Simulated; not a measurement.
# TaRu: biaxial against axial strain, part 2 of 2

Aim: for TaRu, map the energy over biaxial and axial strain.

DFT r2SCAN, scalar-relativistic, plane waves, PAW.

## 12. At p = -0.080, q = -0.040

The input, input.yaml:

```yaml
crystal:
  lattice:
    - [2.93204, 0.0, 0.0]
    - [0.0, 2.93204, 0.0]
    - [0.0, 0.0, 3.05952]
  atoms:
    - { symbol: Ta, position: [0.5, 0.5, 0.5] }
    - { symbol: Ru, position: [0.0, 0.0, 0.0] }
basis:
  ecutwfc: 500
kpoints:
  mp_grid: { grid: [16, 16, 16] }
hamiltonian:
  xc: r2scan
scf:
  occupations: { method: gaussian, width: 0.15 }
output:
  forces: true
  stress: true
  eigenvalues: true
```

The run is started by

```bash
> dft run input.yaml --threads 1 --pin off --max-ram 2560MiB --backend cpu --events-out ev --progress --plain --runs-dir out
```

What it wrote (excerpt; [...] marks lines left out):

```text
[...]
SCF converged after 8 iterations
Free energy (F): -15834.753812 eV
[...]
E sigma→0 (E₀):  -15834.743914 eV
Entropy (-TS):   -0.019796 eV (-9.898 meV/atom)
Fermi energy:    26.649558 eV
[...]
--- Forces (eV/Å), atoms counted from 1 ---
  atom   1  Ta     0.00000000     0.00000000     0.00000000
  atom   2  Ru    -0.00000000     0.00000000     0.00000000
[...]
--- Stress (GPa, compression-positive) ---
       66.566403       0.000000       0.000000
        0.000000      66.566403       0.000000
        0.000000       0.000000      73.953877
  P = ⅓ Tr σ = 69.0289 GPa (690.289 kbar)
--- Band table (eV; the first three rows and the last of 405) ---
  k-point 0: bands = ["-49.1823", "-43.5373", "-18.4473", "-18.4027", "-18.4027", "-9.3089", "-9.2076", "-9.2076", "16.3516", "18.5197", "18.6396", "23.2675", "23.2675", "23.7566", "27.5000", "28.3128", "32.0383", "32.0839", "32.0839"]
[...]
```

Wall time 16 s (1 thread of Intel Xeon Platinum 8488C (Sapphire Rapids), shared host); peak memory 0.61 GiB.

## 13. Point p = -0.080, q = 0.040

input.yaml: that of step 12 with these lines changed.

```diff
@@ -4,3 +4,3 @@
     - [0.0, 2.93204, 0.0]
-    - [0.0, 0.0, 3.05952]
+    - [0.0, 0.0, 3.31448]
   atoms:
```

The run is started by

```bash
> dft run input.yaml --threads 1 --pin off --max-ram 2560MiB --backend cpu --events-out ev --progress --plain --runs-dir out
```

What it wrote (excerpt; [...] marks lines left out):

```text
[...]
SCF converged after 9 iterations
Free energy (F): -15835.459396 eV
[...]
E sigma→0 (E₀):  -15835.449453 eV
Entropy (-TS):   -0.019886 eV (-9.943 meV/atom)
Fermi energy:    24.023338 eV
[...]
--- Forces (eV/Å), atoms counted from 1 ---
  atom   1  Ta     0.00000000    -0.00000000    -0.00000000
  atom   2  Ru    -0.00000000     0.00000000     0.00000000
[...]
--- Stress (GPa, compression-positive) ---
       33.946111      -0.000000       0.000000
       -0.000000      33.946111      -0.000000
        0.000000      -0.000000      30.338929
  P = ⅓ Tr σ = 32.7437 GPa (327.437 kbar)
--- Band table (eV; the first three rows and the last of 405) ---
  k-point 0: bands = ["-51.2426", "-46.0300", "-20.5374", "-20.3982", "-20.3982", "-11.8435", "-11.6303", "-11.6303", "14.4400", "16.9938", "17.3267", "21.1844", "21.1844", "22.3696", "24.4405", "26.3033", "29.2387", "29.3273", "29.3273"]
[...]
```

Wall time 24 s (1 thread of Intel Xeon Platinum 8488C (Sapphire Rapids), shared host); peak memory 0.63 GiB.

## 14. At p = -0.040, q = -0.080

input.yaml: that of step 13 with these lines changed.

```diff
@@ -2,5 +2,5 @@
   lattice:
-    - [2.93204, 0.0, 0.0]
-    - [0.0, 2.93204, 0.0]
-    - [0.0, 0.0, 3.31448]
+    - [3.05952, 0.0, 0.0]
+    - [0.0, 3.05952, 0.0]
+    - [0.0, 0.0, 2.93204]
   atoms:
```

The run is started by

```bash
> dft run input.yaml --threads 1 --pin off --max-ram 2560MiB --backend cpu --events-out ev --progress --plain --runs-dir out
```

What it wrote (excerpt; [...] marks lines left out):

```text
[...]
SCF converged after 8 iterations
Free energy (F): -15835.154543 eV
[...]
E sigma→0 (E₀):  -15835.142354 eV
Entropy (-TS):   -0.024378 eV (-12.189 meV/atom)
Fermi energy:    25.411150 eV
[...]
--- Forces (eV/Å), atoms counted from 1 ---
  atom   1  Ta     0.00000000     0.00000000     0.00000000
  atom   2  Ru    -0.00000000     0.00000000     0.00000000
[...]
--- Stress (GPa, compression-positive) ---
       48.177907       0.000000       0.000000
        0.000000      48.177907       0.000000
        0.000000       0.000000      47.774424
  P = ⅓ Tr σ = 48.0434 GPa (480.434 kbar)
--- Band table (eV; the first three rows and the last of 405) ---
  k-point 0: bands = ["-50.3154", "-44.8472", "-19.5660", "-19.5660", "-19.4902", "-10.5844", "-10.5844", "-10.4777", "15.3126", "17.7303", "17.8547", "22.0146", "22.5341", "22.5341", "26.2363", "27.0418", "30.5438", "30.5438", "30.5730"]
[...]
```

It took 15 s on 1 thread of Intel Xeon Platinum 8488C (Sapphire Rapids), shared host; peak memory 0.61 GiB.

## 15. At p = -0.040, q = 0.000

input.yaml: that of step 14 with these lines changed.

```diff
@@ -4,3 +4,3 @@
     - [0.0, 3.05952, 0.0]
-    - [0.0, 0.0, 2.93204]
+    - [0.0, 0.0, 3.187]
   atoms:
```

The run is started by

```bash
> dft run input.yaml --threads 1 --pin off --max-ram 2560MiB --backend cpu --events-out ev --progress --plain --runs-dir out
```

What it wrote (excerpt; [...] marks lines left out):

```text
Warning: RAYON_NUM_THREADS=1 ignored (pool sized by the plan → 1); use --threads N
[...]
[... 4 set-up lines as earlier in the session ...]
[...]
Crystal: 2 atoms, lattice volume = 29.832 Å³
Basis set: ecut = 500 eV, 755 PW (Γ), exchange–correlation on 96×96×96 points (64 copies of the dense FFT grid, shifted against one another)
Bands: 19, of which v1, the nominal top of the filled ones, is band 15 counted from 1 (14 counted from 0)
[... 1 set-up line as earlier in the session ...]
Space group: P4/mmm (ITA 123), of the structure as read, at distance tolerance 3.1e-5 Å
k-points: 405 of 4096
[...]
SCF iter   1: F=—  HF=-15835.595828 eV  |F-HF|=—  |Δ(HF+E_count)|=         —  Δρ=1.16e-2  dr2=1.88e-2  dr2_τ=3.81e-2  ethr=1.77e-3  ⟨swp⟩=5.1  Hψ=34966  notcnv=0
[...]
SCF iter   8: F=-15835.623403 eV  HF=-15835.623403 eV  |F-HF|=3.54e-8  |Δ(HF+E_count)|=   6.30e-8  Δρ=9.18e-6  dr2=4.29e-8  dr2_τ=3.15e-9  ethr=3.45e-10  ⟨swp⟩=5.2  Hψ=29501  notcnv=0
[...]
SCF converged after 8 iterations
Free energy (F): -15835.623403 eV
[...]
E sigma→0 (E₀):  -15835.611287 eV
Entropy (-TS):   -0.024232 eV (-12.116 meV/atom)
Fermi energy:    23.126859 eV
[...]
--- Forces (eV/Å), atoms counted from 1 ---
  atom   1  Ta    -0.00000000     0.00000000     0.00000000
  atom   2  Ru     0.00000000    -0.00000000     0.00000000
[...]
--- Stress (GPa, compression-positive) ---
       12.782151       0.000000       0.000000
        0.000000      12.782151       0.000000
        0.000000       0.000000      20.514581
  P = ⅓ Tr σ = 15.3596 GPa (153.596 kbar)
--- Band table (eV; the first three rows and the last of 405) ---
  k-point 0: bands = ["-52.4400", "-47.3166", "-21.6459", "-21.6459", "-21.6439", "-13.0495", "-12.9824", "-12.9824", "13.4362", "16.2743", "16.3602", "20.2354", "20.2354", "20.6169", "23.9442", "24.6033", "27.7155", "27.7419", "27.7419"]
[...]
```

Wall time 15 s (1 thread of Intel Xeon Platinum 8488C (Sapphire Rapids), shared host); peak memory 0.62 GiB.

## 16. Point p = -0.040, q = 0.080

input.yaml: that of step 15 with these lines changed.

```diff
@@ -4,3 +4,3 @@
     - [0.0, 3.05952, 0.0]
-    - [0.0, 0.0, 3.187]
+    - [0.0, 0.0, 3.44196]
   atoms:
```

The run is started by

```bash
> dft run input.yaml --threads 1 --pin off --max-ram 2560MiB --backend cpu --events-out ev --progress --plain --runs-dir out
```

What it wrote (excerpt; [...] marks lines left out):

```text
Warning: RAYON_NUM_THREADS=1 ignored (pool sized by the plan → 1); use --threads N
[...]
[... 4 set-up lines as earlier in the session ...]
[...]
Crystal: 2 atoms, lattice volume = 32.219 Å³
Basis set: ecut = 500 eV, 821 PW (Γ), exchange–correlation on 96×96×108 points (64 copies of the dense FFT grid, shifted against one another)
Bands: 19, of which v1, the nominal top of the filled ones, is band 15 counted from 1 (14 counted from 0)
[... 1 set-up line as earlier in the session ...]
Space group: P4/mmm (ITA 123), of the structure as read, at distance tolerance 3.2e-5 Å
k-points: 405 of 4096
[...]
SCF converged after 7 iterations
Free energy (F): -15835.723500 eV
[...]
E sigma→0 (E₀):  -15835.712871 eV
Entropy (-TS):   -0.021258 eV (-10.629 meV/atom)
Fermi energy:    20.861971 eV
[...]
--- Forces (eV/Å), atoms counted from 1 ---
  atom   1  Ta     0.00000000     0.00000000     0.00000000
  atom   2  Ru    -0.00000000     0.00000000     0.00000000
[...]
--- Stress (GPa, compression-positive) ---
       -5.736820       0.000000       0.000000
        0.000000      -5.736820       0.000000
        0.000000       0.000000      -7.055128
  P = ⅓ Tr σ = -6.1763 GPa (-61.763 kbar)
--- Band table (eV; the first three rows and the last of 405) ---
  k-point 0: bands = ["-54.2435", "-49.5119", "-23.4579", "-23.4044", "-23.4044", "-15.2634", "-15.1169", "-15.1169", "11.8700", "14.9268", "15.1899", "18.4271", "18.4271", "19.3684", "21.3199", "22.8276", "25.3002", "25.3489", "25.3489"]
[...]
```

It took 22 s on 1 thread of Intel Xeon Platinum 8488C (Sapphire Rapids), shared host; peak memory 0.65 GiB.

## 17. p = 0.000, q = -0.040

input.yaml: that of step 16 with these lines changed.

```diff
@@ -2,5 +2,5 @@
   lattice:
-    - [3.05952, 0.0, 0.0]
-    - [0.0, 3.05952, 0.0]
-    - [0.0, 0.0, 3.44196]
+    - [3.187, 0.0, 0.0]
+    - [0.0, 3.187, 0.0]
+    - [0.0, 0.0, 3.05952]
   atoms:
```

The run is started by

```bash
> dft run input.yaml --threads 1 --pin off --max-ram 2560MiB --backend cpu --events-out ev --progress --plain --runs-dir out
```

What it wrote (excerpt; [...] marks lines left out):

```text
[...]
SCF converged after 7 iterations
Free energy (F): -15835.680668 eV
[...]
E sigma→0 (E₀):  -15835.666022 eV
Entropy (-TS):   -0.029291 eV (-14.646 meV/atom)
Fermi energy:    22.058381 eV
[...]
--- Forces (eV/Å), atoms counted from 1 ---
  atom   1  Ta    -0.00000000    -0.00000000    -0.00000000
  atom   2  Ru     0.00000000     0.00000000     0.00000000
[...]
--- Stress (GPa, compression-positive) ---
        3.619198      -0.000000       0.000000
       -0.000000       3.619198      -0.000000
        0.000000      -0.000000       1.683607
  P = ⅓ Tr σ = 2.9740 GPa (29.740 kbar)
--- Band table (eV; the first three rows and the last of 405) ---
  k-point 0: bands = ["-53.4122", "-48.4736", "-22.6217", "-22.6217", "-22.5861", "-14.1763", "-14.1763", "-14.1060", "12.5893", "15.5846", "15.6732", "19.1659", "19.5803", "19.5803", "22.8486", "23.5025", "26.4237", "26.4237", "26.4369"]
[...]
```

Run time: 15 s. Hardware: 1 thread of Intel Xeon Platinum 8488C (Sapphire Rapids), shared host; peak memory 0.64 GiB.

## 18. At p = 0.000, q = 0.040

input.yaml: that of step 17 with these lines changed.

```diff
@@ -4,3 +4,3 @@
     - [0.0, 3.187, 0.0]
-    - [0.0, 0.0, 3.05952]
+    - [0.0, 0.0, 3.31448]
   atoms:
```

The run is started by

```bash
> dft run input.yaml --threads 1 --pin off --max-ram 2560MiB --backend cpu --events-out ev --progress --plain --runs-dir out
```

What it wrote (excerpt; [...] marks lines left out):

```text
[...]
SCF converged after 9 iterations
Free energy (F): -15835.573087 eV
[...]
E sigma→0 (E₀):  -15835.558213 eV
Entropy (-TS):   -0.029747 eV (-14.873 meV/atom)
Fermi energy:    20.086381 eV
[...]
--- Forces (eV/Å), atoms counted from 1 ---
  atom   1  Ta     0.00000000    -0.00000000    -0.00000000
  atom   2  Ru    -0.00000000     0.00000000     0.00000000
[...]
--- Stress (GPa, compression-positive) ---
      -18.408306      -0.000000       0.000000
       -0.000000     -18.408306      -0.000000
        0.000000      -0.000000     -11.431491
  P = ⅓ Tr σ = -16.0827 GPa (-160.827 kbar)
--- Band table (eV; the first three rows and the last of 405) ---
  k-point 0: bands = ["-55.2544", "-50.6432", "-24.4452", "-24.4452", "-24.4183", "-16.3317", "-16.2878", "-16.2878", "11.0508", "14.3011", "14.3624", "17.6094", "17.6094", "17.9098", "20.8516", "21.3883", "23.9887", "24.0013", "24.0013"]
[...]
```

It took 19 s on 1 thread of Intel Xeon Platinum 8488C (Sapphire Rapids), shared host; peak memory 0.65 GiB.

## 19. Point p = 0.040, q = -0.080

input.yaml: that of step 18 with these lines changed.

```diff
@@ -2,5 +2,5 @@
   lattice:
-    - [3.187, 0.0, 0.0]
-    - [0.0, 3.187, 0.0]
-    - [0.0, 0.0, 3.31448]
+    - [3.31448, 0.0, 0.0]
+    - [0.0, 3.31448, 0.0]
+    - [0.0, 0.0, 2.93204]
   atoms:
```

The run is started by

```bash
> dft run input.yaml --threads 1 --pin off --max-ram 2560MiB --backend cpu --events-out ev --progress --plain --runs-dir out
```

What it wrote (excerpt; [...] marks lines left out):

```text
[...]
SCF converged after 7 iterations
Free energy (F): -15835.607291 eV
[...]
E sigma→0 (E₀):  -15835.593772 eV
Entropy (-TS):   -0.027040 eV (-13.520 meV/atom)
Fermi energy:    20.866910 eV
[...]
--- Forces (eV/Å), atoms counted from 1 ---
  atom   1  Ta     0.00000000    -0.00000000     0.00000000
  atom   2  Ru    -0.00000000    -0.00000000     0.00000000
[...]
--- Stress (GPa, compression-positive) ---
      -10.310876       0.000000       0.000000
        0.000000     -10.310876       0.000000
        0.000000       0.000000       3.775923
  P = ⅓ Tr σ = -5.6153 GPa (-56.153 kbar)
--- Band table (eV; the first three rows and the last of 405) ---
  k-point 0: bands = ["-54.2053", "-49.4595", "-23.4594", "-23.4594", "-23.2403", "-15.2008", "-15.2008", "-14.9406", "11.8828", "14.9192", "15.1943", "17.8903", "19.2101", "19.2101", "21.1558", "23.0294", "25.3706", "25.4029", "25.4029"]
[...]
```

Run time: 21 s. Hardware: 1 thread of Intel Xeon Platinum 8488C (Sapphire Rapids), shared host; peak memory 0.65 GiB.

## 20. At p = 0.040, q = 0.000

input.yaml: that of step 19 with these lines changed.

```diff
@@ -4,3 +4,3 @@
     - [0.0, 3.31448, 0.0]
-    - [0.0, 0.0, 2.93204]
+    - [0.0, 0.0, 3.187]
   atoms:
```

The run is started by

```bash
> dft run input.yaml --threads 1 --pin off --max-ram 2560MiB --backend cpu --events-out ev --progress --plain --runs-dir out
```

What it wrote (excerpt; [...] marks lines left out):

```text
Warning: RAYON_NUM_THREADS=1 ignored (pool sized by the plan → 1); use --threads N
[...]
[... 4 set-up lines as earlier in the session ...]
[...]
Crystal: 2 atoms, lattice volume = 35.012 Å³
Basis set: ecut = 500 eV, 891 PW (Γ), exchange–correlation on 100×100×96 points (64 copies of the dense FFT grid, shifted against one another)
Bands: 19, of which v1, the nominal top of the filled ones, is band 15 counted from 1 (14 counted from 0)
[... 2 set-up lines as earlier in the session ...]
k-points: 405 of 4096
[...]
SCF converged after 7 iterations
Free energy (F): -15835.398876 eV
[...]
E sigma→0 (E₀):  -15835.381825 eV
Entropy (-TS):   -0.034101 eV (-17.050 meV/atom)
Fermi energy:    19.159898 eV
[...]
--- Forces (eV/Å), atoms counted from 1 ---
  atom   1  Ta     0.00000000    -0.00000000     0.00000000
  atom   2  Ru    -0.00000000     0.00000000     0.00000000
[...]
--- Stress (GPa, compression-positive) ---
      -22.179626       0.000000       0.000000
        0.000000     -22.179626       0.000000
        0.000000       0.000000     -24.697376
  P = ⅓ Tr σ = -23.0189 GPa (-230.189 kbar)
--- Band table (eV; the first three rows and the last of 405) ---
  k-point 0: bands = ["-56.0931", "-51.6610", "-25.2731", "-25.2731", "-25.2631", "-17.3259", "-17.3259", "-17.2786", "10.3520", "13.6949", "13.7570", "16.6912", "17.0230", "17.0230", "19.8979", "20.4307", "22.8688", "22.8688", "22.8702"]
[...]
```

Run time: 22 s. Hardware: 1 thread of Intel Xeon Platinum 8488C (Sapphire Rapids), shared host; peak memory 0.67 GiB.

## 21. p = 0.040, q = 0.080

input.yaml: that of step 20 with these lines changed.

```diff
@@ -4,3 +4,3 @@
     - [0.0, 3.31448, 0.0]
-    - [0.0, 0.0, 3.187]
+    - [0.0, 0.0, 3.44196]
   atoms:
```

The run is started by

```bash
> dft run input.yaml --threads 1 --pin off --max-ram 2560MiB --backend cpu --events-out ev --progress --plain --runs-dir out
```

What it wrote (excerpt; [...] marks lines left out):

```text
[...]
SCF converged after 7 iterations
Free energy (F): -15834.905070 eV
[...]
E sigma→0 (E₀):  -15834.887101 eV
Entropy (-TS):   -0.035938 eV (-17.969 meV/atom)
Fermi energy:    17.453103 eV
[...]
--- Forces (eV/Å), atoms counted from 1 ---
  atom   1  Ta     0.00000000     0.00000000     0.00000000
  atom   2  Ru    -0.00000000    -0.00000000     0.00000000
[...]
--- Stress (GPa, compression-positive) ---
      -35.214438       0.000000       0.000000
        0.000000     -35.214438       0.000000
        0.000000       0.000000     -29.579498
  P = ⅓ Tr σ = -33.3361 GPa (-333.361 kbar)
--- Band table (eV; the first three rows and the last of 405) ---
  k-point 0: bands = ["-57.6884", "-53.5587", "-26.8672", "-26.8672", "-26.8294", "-19.2085", "-19.1795", "-19.1795", "9.0758", "12.5601", "12.6039", "15.3259", "15.3259", "15.5653", "18.1560", "18.5944", "20.7658", "20.7685", "20.7685"]
[...]
```

Run time: 26 s. Hardware: 1 thread of Intel Xeon Platinum 8488C (Sapphire Rapids), shared host; peak memory 0.69 GiB.

## 22. Point p = 0.080, q = -0.040

input.yaml: that of step 21 with these lines changed.

```diff
@@ -2,5 +2,5 @@
   lattice:
-    - [3.31448, 0.0, 0.0]
-    - [0.0, 3.31448, 0.0]
-    - [0.0, 0.0, 3.44196]
+    - [3.44196, 0.0, 0.0]
+    - [0.0, 3.44196, 0.0]
+    - [0.0, 0.0, 3.05952]
   atoms:
```

The run is started by

```bash
> dft run input.yaml --threads 1 --pin off --max-ram 2560MiB --backend cpu --events-out ev --progress --plain --runs-dir out
```

What it wrote (excerpt; [...] marks lines left out):

```text
[...]
SCF converged after 7 iterations
Free energy (F): -15835.165970 eV
[...]
E sigma→0 (E₀):  -15835.150359 eV
Entropy (-TS):   -0.031222 eV (-15.611 meV/atom)
Fermi energy:    18.137348 eV
[...]
--- Forces (eV/Å), atoms counted from 1 ---
  atom   1  Ta     0.00000000    -0.00000000    -0.00000000
  atom   2  Ru    -0.00000000     0.00000000     0.00000000
[...]
--- Stress (GPa, compression-positive) ---
      -30.680562       0.000000       0.000000
        0.000000     -30.680562      -0.000000
        0.000000      -0.000000     -21.364192
  P = ⅓ Tr σ = -27.5751 GPa (-275.751 kbar)
--- Band table (eV; the first three rows and the last of 405) ---
  k-point 0: bands = ["-56.7884", "-52.5240", "-26.0053", "-26.0053", "-25.8516", "-18.2191", "-18.2191", "-18.0281", "9.7612", "13.1119", "13.3126", "15.5985", "16.6737", "16.6737", "18.4608", "19.9813", "21.9279", "21.9813", "21.9813"]
[...]
```

Run time: 18 s. Hardware: 1 thread of Intel Xeon Platinum 8488C (Sapphire Rapids), shared host; peak memory 0.68 GiB.

## 23. p = 0.080, q = 0.040

input.yaml: that of step 22 with these lines changed.

```diff
@@ -4,3 +4,3 @@
     - [0.0, 3.44196, 0.0]
-    - [0.0, 0.0, 3.05952]
+    - [0.0, 0.0, 3.31448]
   atoms:
```

The run is started by

```bash
> dft run input.yaml --threads 1 --pin off --max-ram 2560MiB --backend cpu --events-out ev --progress --plain --runs-dir out
```

What it wrote (excerpt; [...] marks lines left out):

```text
Warning: RAYON_NUM_THREADS=1 ignored (pool sized by the plan → 1); use --threads N
[...]
[... 4 set-up lines as earlier in the session ...]
[...]
Crystal: 2 atoms, lattice volume = 39.267 Å³
Basis set: ecut = 500 eV, 989 PW (Γ), exchange–correlation on 108×108×100 points (64 copies of the dense FFT grid, shifted against one another)
Bands: 19, of which v1, the nominal top of the filled ones, is band 15 counted from 1 (14 counted from 0)
[... 1 set-up line as earlier in the session ...]
Space group: P4/mmm (ITA 123), of the structure as read, at distance tolerance 3.4e-5 Å
k-points: 405 of 4096
[...]
SCF iter   1: F=—  HF=-15834.575718 eV  |F-HF|=—  |Δ(HF+E_count)|=         —  Δρ=1.18e-2  dr2=9.47e-2  dr2_τ=2.21e-2  ethr=1.77e-3  ⟨swp⟩=4.5  Hψ=30768  notcnv=0
[...]
SCF iter   8: F=-15834.579956 eV  HF=-15834.579956 eV  |F-HF|=7.37e-9  |Δ(HF+E_count)|=   1.46e-8  Δρ=4.21e-6  dr2=1.22e-8  dr2_τ=2.30e-10  ethr=3.45e-10  ⟨swp⟩=3.6  Hψ=29373  notcnv=0
[...]
SCF converged after 8 iterations
Free energy (F): -15834.579956 eV
[...]
E sigma→0 (E₀):  -15834.560092 eV
Entropy (-TS):   -0.039728 eV (-19.864 meV/atom)
Fermi energy:    16.648834 eV
[...]
--- Forces (eV/Å), atoms counted from 1 ---
  atom   1  Ta     0.00000000    -0.00000000    -0.00000000
  atom   2  Ru    -0.00000000     0.00000000     0.00000000
[...]
--- Stress (GPa, compression-positive) ---
      -35.981528      -0.000000       0.000000
       -0.000000     -35.981528      -0.000000
        0.000000      -0.000000     -38.534091
  P = ⅓ Tr σ = -36.8324 GPa (-368.324 kbar)
--- Band table (eV; the first three rows and the last of 405) ---
  k-point 0: bands = ["-58.4153", "-54.4490", "-27.5830", "-27.5764", "-27.5764", "-20.0817", "-20.0817", "-20.0493", "8.4927", "12.0252", "12.0674", "14.5338", "14.8001", "14.8001", "17.3232", "17.7595", "19.7866", "19.7930", "19.7930"]
[...]
```

Wall time 22 s (1 thread of Intel Xeon Platinum 8488C (Sapphire Rapids), shared host); peak memory 0.71 GiB.

## 24. Results of the scan

Energy above the undisturbed cell in meV/atom; points alike by symmetry are filled in, and a dash was not computed:

| p \ q | -0.080 | -0.040 | 0.000 | 0.040 | 0.080 |
| --- | --- | --- | --- | --- | --- |
| -0.080 | 733.3 | 446.6 | 231.6 | 93.8 | 22.3 |
| -0.040 | 246.2 | – | 11.8 | – | -38.2 |
| 0.000 | 27.0 | -16.8 | 0.0 | 37.0 | 98.5 |
| 0.040 | 19.9 | – | 124.1 | – | 371.0 |
| 0.080 | 170.6 | 240.5 | 366.6 | 533.5 | 720.1 |

Pressure in GPa:

```
 p \ q  -0.080  -0.040  0.000  0.040  0.080
-0.080    93.2    69.0   49.2   32.7   18.9
-0.040    48.0       –   15.4      –   -6.2
 0.000    16.3     3.0   -7.6  -16.1  -22.9
 0.040    -5.6       –  -23.0      –  -33.3
 0.080   -20.3   -27.6  -33.0  -36.8  -39.5
```

## 25. Results

What follows sums up all 2 parts.

| quantity | value |
| --- | --- |
| highest point | 733.3 meV/atom at (p, q) = (-0.080, -0.080) |
| lowest point away from the origin | -38.2 meV/atom at (-0.040, 0.080) |

Of the points run, the lowest is (-0.040, 0.080), 38.2 meV/atom below the undisturbed cell, which was taken as given and not relaxed at this level. At |p| = |q| = 0.080, points where p and q have the same sign cost 726.7 meV/atom on average, those of opposite sign 96.5: stretching in the plane is cheaper with a contraction along z. The runs treat Ta without spin-orbit coupling.
